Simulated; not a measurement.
# CoO: structure types compared, part 3 of 4

Which of 2 starting structures gives the lowest energy for CoO? Each is relaxed alike.

DFT PBE, scalar-relativistic, plane waves, PAW. The steps go on from the part before.

### 5 Probe: one point at the start (candidate B)

Contents of input.yaml:

```yaml
crystal:
  lattice:
    - [3.1976457435, 0.0, 0.0]
    - [-1.5988228718, 2.7692424462, 0.0]
    - [0.0, 0.0, 5.22870971]
  atoms:
    - { symbol: Co, position: [0.0, 0.0, 0.00347414], spin: 3.0 }
    - { symbol: Co, position: [0.33333333, 0.66666667, 0.50336241], spin: 3.0 }
    - { symbol: O, position: [0.0, 0.0, 0.37160885] }
    - { symbol: O, position: [0.33333333, 0.66666667, 0.8715556] }
basis:
  ecutwfc: 420
kpoints:
  mp_grid: { grid: [6, 6, 4] }
hamiltonian:
  xc: pbe
scf:
  occupations: { method: gaussian, width: 0.1 }
  lower_state_search: "off"
output:
  forces: true
  stress: true
  eigenvalues: true
  populations: true
magnetization:
  spin_polarized: true
```

Launch:

```sh
$ dft run input.yaml --threads 1 --pin off --max-ram 2560MiB --backend cpu --events-out ev --progress --plain --runs-dir out
```

What it wrote:

```text
Warning: RAYON_NUM_THREADS=1 ignored (pool sized by the plan → 1); use --threads N
Engine: dft, aarch64-unknown-linux-gnu
Pseudopotentials: kind: paw
Pseudopotential: Co, paw, valence charge 17, recommended cutoff 420 eV (normal), Co.paw
Pseudopotential: O, paw, valence charge 6, recommended cutoff 420 eV (normal), O.paw
Functional definition: PBE
  parameter kappa = 0.804
  parameter beta = 0.06672455060314922
  exchange = pbe_x(kappa = kappa, mu = beta*pi^2/3)
  correlation = pbe_c(beta = beta)
Crystal: 4 atoms, lattice volume = 46.301 Å³
Basis set: ecut = 420 eV, 917 PW (Γ), exchange–correlation on 48×48×72 points (8 copies of the dense FFT grid, shifted against one another)
Bands: 32, of which v1, the nominal top of the filled ones, is band 23 counted from 1 (22 counted from 0)
Symmetry: 6 space group operations
Space group: P3m1 (ITA 156), of the structure as read, at distance tolerance 3.6e-5 Å
Magnetic group: BNS 156.49 (UNI 1279), of the structure as read, at distance tolerance 3.6e-5 Å
k-points: 24 of 144 (time reversal used)
Non-local potential: Co, projectors of the file, l = 0: 3, l = 1: 2, l = 2: 3, l = 3: 1
Non-local potential: O, projectors of the file, l = 0: 2, l = 1: 2, l = 2: 1
PAW form: soft (Blöchl's): semilocal exchange-correlation on the pseudo side does not see the compensation charge
PAW one-centre angular grid: Co, 590 points (default); XC on 64 Gauss nodes
PAW one-centre angular grid: O, 110 points (default); XC on 64 Gauss nodes
Initial density: superposition of atomic densities (chi_scale 0.1, normalization cell, long waves kept (reshape's long-wave potential 0.00 eV rms))
Starting moments: Σ|m| = 6 μB on 2 of 4 sites
Initial wavefunctions: pseudopotential atomic-orbital guess
Functional: x = pbe(κ = 0.804, μ = 0.2195149727645171), c = pbe(β = 0.06672455060314922)
SCF iter   1: F=—  HF=-11389.228690 eV  |F-HF|=—  |Δ(HF+E_count)|=         —  Δρ=3.25e-1 (↑7.17e-2 ↓3.25e-1)  dr2=4.79e1  dr2_m=9.69e0  M=2.925 μB ∫|m|=2.925 μB  β_m=0.30  ethr=3.10e-3  ⟨swp⟩=5.4  Hψ=5566  notcnv=0  defer=1
preconditioner: auto → Kerker (q_TF=auto, 2.725 Å⁻¹)  [metal: Δε(μ)=0.051 eV  Ē_g=12.224 eV  σ=0.100 eV  W_gap=0.28  n_scr=22 (ndim 8)  ℏωp=29.9 eV  f_vac=0.000  D(μ)=3.98/eV (n_scr^D=42)]
spin=Collinear: Kerker preconditioning applied to the charge; magnetization (m = ρ↑ − ρ↓) channel mixes plain (no charge-response kernel on spin).
SCF iter   2: F=—  HF=-11385.133704 eV  |F-HF|=—  |Δ(HF+E_count)|=    4.09e0  Δρ=6.85e-2 (↑6.85e-2 ↓5.67e-2)  dr2=3.56e0  dr2_m=1.58e-1  M=6.013 μB ∫|m|=6.020 μB  β_m=0.30  ethr=3.10e-3  ⟨swp⟩=3.0  Hψ=3577  notcnv=0  defer=152
SCF iter   3: F=—  HF=-11384.570619 eV  |F-HF|=—  |Δ(HF+E_count)|=   5.63e-1  Δρ=3.87e-2 (↑3.87e-2 ↓2.89e-2)  dr2=8.06e-1  dr2_m=1.92e-1  M=5.916 μB ∫|m|=5.918 μB  β_m=0.30  ethr=3.10e-3  ⟨swp⟩=2.2  Hψ=2554  notcnv=0  defer=160
Mixer restart at iter 3: flushing history
spin-set hold released at iteration 3 (the charge has settled, or the pull on large starting moments outlasts its swing): the magnetisation degrees of freedom join the quasi-Newton model from the next iteration; the mixer history was flushed
SCF iter   4: F=—  HF=-11384.563704 eV  |F-HF|=—  |Δ(HF+E_count)|=   6.91e-3  Δρ=2.98e-2 (↑2.52e-2 ↓2.98e-2)  dr2=4.16e-1  dr2_m=1.90e-1  M=5.795 μB ∫|m|=5.797 μB  β_m=0.62  ethr=1.75e-3  ⟨swp⟩=2.0  Hψ=1952  notcnv=0  defer=163
SCF iter   5: F=—  HF=-11384.671703 eV  |F-HF|=—  |Δ(HF+E_count)|=   1.08e-1  Δρ=3.07e-2 (↑1.56e-2 ↓3.07e-2)  dr2=5.57e-1  dr2_m=8.00e-2  M=5.847 μB ∫|m|=5.851 μB  β_m=0.70  ethr=9.03e-4  ⟨swp⟩=2.0  Hψ=2105  notcnv=0  defer=163
SCF iter   6: F=—  HF=-11385.065806 eV  |F-HF|=—  |Δ(HF+E_count)|=   3.94e-1  Δρ=1.41e-1 (↑1.59e-2 ↓1.41e-1)  dr2=1.09e1  dr2_m=1.73e0  M=5.890 μB ∫|m|=5.905 μB  β_m=0.42  ethr=9.03e-4  ⟨swp⟩=2.4  Hψ=2668  notcnv=0  defer=167  recentre
SCF iter   7: F=—  HF=-11384.712500 eV  |F-HF|=—  |Δ(HF+E_count)|=   3.53e-1  Δρ=1.12e-2 (↑3.84e-3 ↓1.12e-2)  dr2=6.31e-2  dr2_m=8.84e-3  M=5.820 μB ∫|m|=5.825 μB  β_m=0.67  ethr=9.03e-4  ⟨swp⟩=2.5  Hψ=2371  notcnv=0  defer=165
SCF iter   8: F=—  HF=-11384.732570 eV  |F-HF|=—  |Δ(HF+E_count)|=   2.01e-2  Δρ=4.18e-3 (↑1.59e-3 ↓4.18e-3)  dr2=7.34e-3  dr2_m=1.85e-3  M=5.852 μB ∫|m|=5.856 μB  β_m=0.71  ethr=1.37e-4  ⟨swp⟩=2.0  Hψ=2270  notcnv=0  defer=165
SCF iter   9: F=—  HF=-11384.735988 eV  |F-HF|=—  |Δ(HF+E_count)|=   3.42e-3  Δρ=4.55e-3 (↑1.85e-3 ↓4.55e-3)  dr2=1.30e-2  dr2_m=1.85e-3  M=5.861 μB ∫|m|=5.864 μB  β_m=0.85  ethr=1.60e-5  ⟨swp⟩=2.0  Hψ=2599  notcnv=0  defer=165
SCF iter  10: F=—  HF=-11384.735937 eV  |F-HF|=—  |Δ(HF+E_count)|=   5.13e-5  Δρ=1.51e-3 (↑5.79e-4 ↓1.51e-3)  dr2=1.41e-3  dr2_m=1.84e-4  M=5.868 μB ∫|m|=5.870 μB  β_m=0.79  ethr=1.60e-5  ⟨swp⟩=2.3  Hψ=1941  notcnv=0  defer=165
SCF iter  11: F=—  HF=-11384.736226 eV  |F-HF|=—  |Δ(HF+E_count)|=   2.89e-4  Δρ=3.81e-4 (↑1.73e-4 ↓3.81e-4)  dr2=7.00e-5  dr2_m=1.04e-5  M=5.873 μB ∫|m|=5.876 μB  β_m=0.89  ethr=3.06e-6  ⟨swp⟩=2.1  Hψ=1937  notcnv=0  defer=165
SCF iter  12: F=—  HF=-11384.736110 eV  |F-HF|=—  |Δ(HF+E_count)|=   1.16e-4  Δρ=2.08e-4 (↑1.37e-4 ↓2.08e-4)  dr2=4.05e-5  dr2_m=1.78e-6  M=5.875 μB ∫|m|=5.878 μB  β_m=0.78  ethr=1.52e-7  ⟨swp⟩=2.0  Hψ=2292  notcnv=0  defer=165
SCF iter  13: F=—  HF=-11384.736111 eV  |F-HF|=—  |Δ(HF+E_count)|=   1.77e-6  Δρ=2.71e-4 (↑6.76e-5 ↓2.71e-4)  dr2=3.88e-5  dr2_m=6.26e-6  M=5.874 μB ∫|m|=5.877 μB  β_m=0.68  ethr=8.80e-8  ⟨swp⟩=2.1  Hψ=1976  notcnv=0  defer=165
SCF iter  14: F=—  HF=-11384.736110 eV  |F-HF|=—  |Δ(HF+E_count)|=   1.78e-6  Δρ=9.12e-5 (↑2.69e-5 ↓9.12e-5)  dr2=4.36e-6  dr2_m=7.86e-7  M=5.875 μB ∫|m|=5.877 μB  β_m=0.84  ethr=8.43e-8  ⟨swp⟩=1.0  Hψ=1371  notcnv=0  defer=165
SCF iter  15: F=—  HF=-11384.736110 eV  |F-HF|=—  |Δ(HF+E_count)|=   4.05e-7  Δρ=4.51e-5 (↑1.22e-5 ↓4.51e-5)  dr2=1.05e-6  dr2_m=1.72e-7  M=5.875 μB ∫|m|=5.877 μB  β_m=0.79  ethr=9.47e-9  ⟨swp⟩=1.6  Hψ=1458  notcnv=0  defer=165
SCF iter  16: F=—  HF=-11384.736110 eV  |F-HF|=—  |Δ(HF+E_count)|=   1.28e-8  Δρ=2.75e-5 (↑6.85e-6 ↓2.75e-5)  dr2=4.13e-7  dr2_m=6.15e-8  M=5.875 μB ∫|m|=5.877 μB  β_m=0.67  ethr=2.27e-9  ⟨swp⟩=2.3  Hψ=1890  notcnv=0  defer=165
SCF iter  17: F=-11384.736110 eV  HF=-11384.736110 eV  |F-HF|=4.98e-9  |Δ(HF+E_count)|=   1.98e-8  Δρ=4.34e-6 (↑2.19e-6 ↓4.34e-6)  dr2=1.40e-8  dr2_m=2.09e-9  M=5.875 μB ∫|m|=5.877 μB  ethr=2.17e-10  ⟨swp⟩=8.5  Hψ=6323  notcnv=0
SCF 1 converged in 17 iterations: F = -11384.736110 eV  dr2 = 1.40e-8
SCF converged after 17 iterations
Magnetization: 5.8748 μB (25.9374 up, 20.0626 down)
Absolute magnetization: 5.8772 μB (∫|ρ↑−ρ↓|, with the PAW one-centre terms)
Spin contamination: 0.0159 ħ² per cell (⟨S²⟩ above its minimum at these occupations)
Per-site moments (μB) at R_I (Å): [(2.3167283534994407, 0.7940086822655766), (2.316885907507045, 0.7941348144299109), (0.3188601339355792, 0.7940086822655766), (0.3190056106145372, 0.7941348144299109)]
Free energy (F): -11384.736110 eV
Harris-Foulkes:  -11384.736110 eV  (|F-HF|=4.98e-9)
Internal energy: -11384.726449 eV  (E = F + TS)
E sigma→0 (E₀):  -11384.731280 eV
Entropy (-TS):   -0.009661 eV (-2.415 meV/atom)
Fermi energy:    11.009379 eV
--- Per-component energies (eV) ---
  E_band       = -741.812984
  E_kinetic    = 1237.970777
  E_local      = -7798.043841  (includes V_loc(G=0)·N_el)
  E_nonlocal   = 1025.879096
  E_hartree    = 3218.748359
  E_xc         = -457.440868
  E_vxc        = -587.765742  (∫ρ·V_xc dr)
  E_paw        = -3353.528394  (= ΣΔE_a)
  E_vpaw       = -1057.356399  (= ΣTr[D̂ρ^β])
  E_aug_tail   = 0.005220  (compensation charges beyond the density's cutoff)
  E_ewald      = -5258.316798
  E_smearing   = -0.009661  (= −TS)
  E_closure    = -0.000000  (closes the sum)
  Σ components = -11384.736110   (vs F -11384.736110, Δ=0.00e0)
--- Forces (eV/Å), atoms counted from 1 ---
  atom   1  Co    -0.00000000     0.00000000    -0.30935813
  atom   2  Co     0.00000000    -0.00000000    -0.30241013
  atom   3  O      0.00000000     0.00000000     0.30545395
  atom   4  O     -0.00000000     0.00000000     0.30624019
  max |Σ_I F_I| component: 7.41e-5 eV/Å
--- Stress (GPa, compression-positive) ---
        0.695000      -0.000000      -0.000000
       -0.000000       0.695000       0.000000
       -0.000000       0.000000       3.848969
  P = ⅓ Tr σ = 1.7463 GPa (17.463 kbar)
--- Band table (eV; the first three rows and the last of 48) ---
  k-point 0 ↑: bands = ["-85.6750", "-85.6735", "-49.0228", "-49.0027", "-48.9305", "-48.9305", "-48.9272", "-48.9272", "-9.0350", "-8.3977", "3.9240", "4.7307", "4.8921", "4.8921", "5.2571", "5.2571", "8.2734", "8.4812", "8.4812", "8.7506", "8.7506", "10.2963", "10.2963", "10.8930", "11.1500", "11.1500", "11.1653", "16.3095", "17.9201", "24.4100", "24.4100", "24.9227"]
  k-point 1 ↑: bands = ["-85.6748", "-85.6737", "-49.0199", "-49.0056", "-48.9300", "-48.9300", "-48.9277", "-48.9277", "-8.9434", "-8.4925", "3.9310", "4.4984", "4.9314", "4.9314", "5.1874", "5.1874", "8.5482", "8.5482", "8.7005", "8.7525", "8.7525", "10.3609", "10.3963", "10.3963", "11.0110", "11.0110", "12.0533", "15.1978", "19.0234", "23.1784", "24.4006", "24.4006"]
  k-point 2 ↑: bands = ["-85.6742", "-85.6742", "-49.0132", "-49.0124", "-48.9291", "-48.9291", "-48.9286", "-48.9286", "-8.7211", "-8.7181", "4.1092", "4.1104", "5.0427", "5.0427", "5.0465", "5.0465", "8.6821", "8.6821", "8.6827", "8.6827", "9.5840", "9.5854", "10.6857", "10.6857", "10.6869", "10.6869", "13.5466", "13.5487", "20.8662", "20.8675", "24.6068", "24.6068"]
  k-point 23 ↓: bands = ["-82.7021", "-82.7020", "-46.0687", "-46.0685", "-46.0583", "-46.0581", "-46.0547", "-46.0545", "-7.6766", "-7.6735", "5.0014", "5.0017", "5.3920", "5.3949", "6.6303", "6.6314", "10.4575", "10.4586", "10.7572", "10.7579", "11.2999", "11.3015", "11.8054", "11.8057", "12.4915", "12.4927", "19.0137", "19.0171", "19.5304", "19.5342", "20.9470", "20.9490"]
--- Löwdin populations: 4 sites ---
  site symbol       q [e]    m [muB]
     0     Co     15.9289     2.4488
     1     Co     15.9288     2.4488
     2      O      6.9270     0.4642
     3      O      6.9271     0.4643
  spilling = 0.006266 (of n_electrons = 46.000000)
```

It took 11 s on 1 thread of Arm Neoverse V1, shared host; peak memory 0.31 GiB.

By site:

| atom | moment in the atom's sphere (μB) | Löwdin electrons |
| --- | --- | --- |
| Co1 | 2.32 | 15.93 |
| Co2 | 2.32 | 15.93 |
| O3 | 0.32 | 6.93 |
| O4 | 0.32 | 6.93 |

The Löwdin counts miss 0.29 of the 46 electrons, which the atomic orbitals do not span, so they are no charges.

From the probe: pressure 1.7 GPa, largest force 0.31 eV/Å, gap on this mesh none (metal). By this gap the next run takes a mesh of 18×18×10.

[end of part 3 of 4]
